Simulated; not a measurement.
Geometry optimisation, DFT PBE, scalar-relativistic, plane waves, PAW.

input.yaml

```yaml
crystal:
  lattice:
    - [0.0, 3.882, 3.882]
    - [3.882, 0.0, 3.882]
    - [3.882, 3.882, 0.0]
  atoms:
    - { symbol: Mg, position: [0.0, 0.0, 0.0] }
    - { symbol: O, position: [0.25, 0.25, 0.25] }
    - { symbol: Mg, position: [0.0, 0.0, 0.5] }
    - { symbol: O, position: [0.25, 0.25, 0.75] }
    - { symbol: Mg, position: [0.0, 0.5, 0.0] }
    - { symbol: O, position: [0.25, 0.75, 0.25] }
    - { symbol: Mg, position: [0.0, 0.5, 0.5] }
    - { symbol: O, position: [0.25, 0.75, 0.75] }
    - { symbol: Mg, position: [0.5, 0.0, 0.0] }
    - { symbol: O, position: [0.75, 0.25, 0.25] }
    - { symbol: Mg, position: [0.5, 0.0, 0.5] }
    - { symbol: O, position: [0.75, 0.25, 0.75] }
    - { symbol: Mg, position: [0.5, 0.5, 0.0] }
    - { symbol: O, position: [0.75, 0.75, 0.25] }
    - { symbol: Mg, position: [0.5, 0.5, 0.5] }
    - { symbol: O, position: [0.75, 0.75, 0.75] }
    - { symbol: Na, position: [0.3712513, 0.3793975, 0.8765608] }
total_charge: 1
basis:
  ecutwfc: 420.0
kpoints:
  mp_grid: { grid: [2, 2, 2] }
hamiltonian:
  xc: pbe
  pseudopotentials: { kind: paw, paw: { folder: soft_1 } }
scf:
  occupations: { method: fermi_dirac, width: 0.02 }
  lower_state_search: "off"
relax:
  f_tol: 0.08
  max_steps: 25
  adjacent_minimum: "off"
output:
  write_density: true
  write_potential: true
  elf: true
  volumetric_format: npy
```

Command:

```bash
$ dft run input.yaml --threads 1 --pin off --max-ram 3072MiB --backend cpu --events-out ev --progress --plain --runs-dir out
```

**Question.** Where does it end, and by what steps?

**Answer.** It converged. Limits of this set-up: coarse k mesh, a small cell, in which the defect meets its images, charged cell in a uniform background, uncorrected. After 4 steps the energy has fallen by 3.991 eV; Mg5 moved furthest, 0.17 Å.

| step | energy less start (eV) | largest force component (eV/Å) | accepted |
| --- | --- | --- | --- |
| 0 | 0.0000 | 5.368 | yes |
| 1 | -2.3097 | 3.438 | yes |
| 2 | -3.9680 | 0.289 | yes |
| 3 | -3.9892 | 0.125 | yes |
| 4 | -3.9914 | 0.023 | yes |

```xyz
17
Lattice="0.0000 3.8820 3.8820 3.8820 0.0000 3.8820 3.8820 3.8820 0.0000" Properties=species:S:1:pos:R:3
Mg 0.002 0.000 -0.001
O 2.002 1.999 1.882
Mg 1.942 1.940 0.000
O 3.825 3.822 1.882
Mg 2.037 -0.096 1.846
O 3.897 1.927 3.868
Mg 3.884 1.940 1.942
O 5.883 3.823 3.941
Mg -0.094 2.035 1.846
O 1.928 3.896 3.868
Mg 1.942 3.882 1.942
O 3.825 5.881 3.941
Mg 2.037 2.036 3.977
O 3.897 3.895 5.837
Mg 3.788 3.787 3.977
O 5.810 5.809 5.837
Na 4.854 4.852 2.912
```

Whether the end is a true minimum wasn't checked by a vibrational analysis.

Time of the run: 12 s on 1 thread of Intel(R) Xeon(R) 6975P-C (Granite Rapids), on a shared host, peak memory 0.48 GiB.
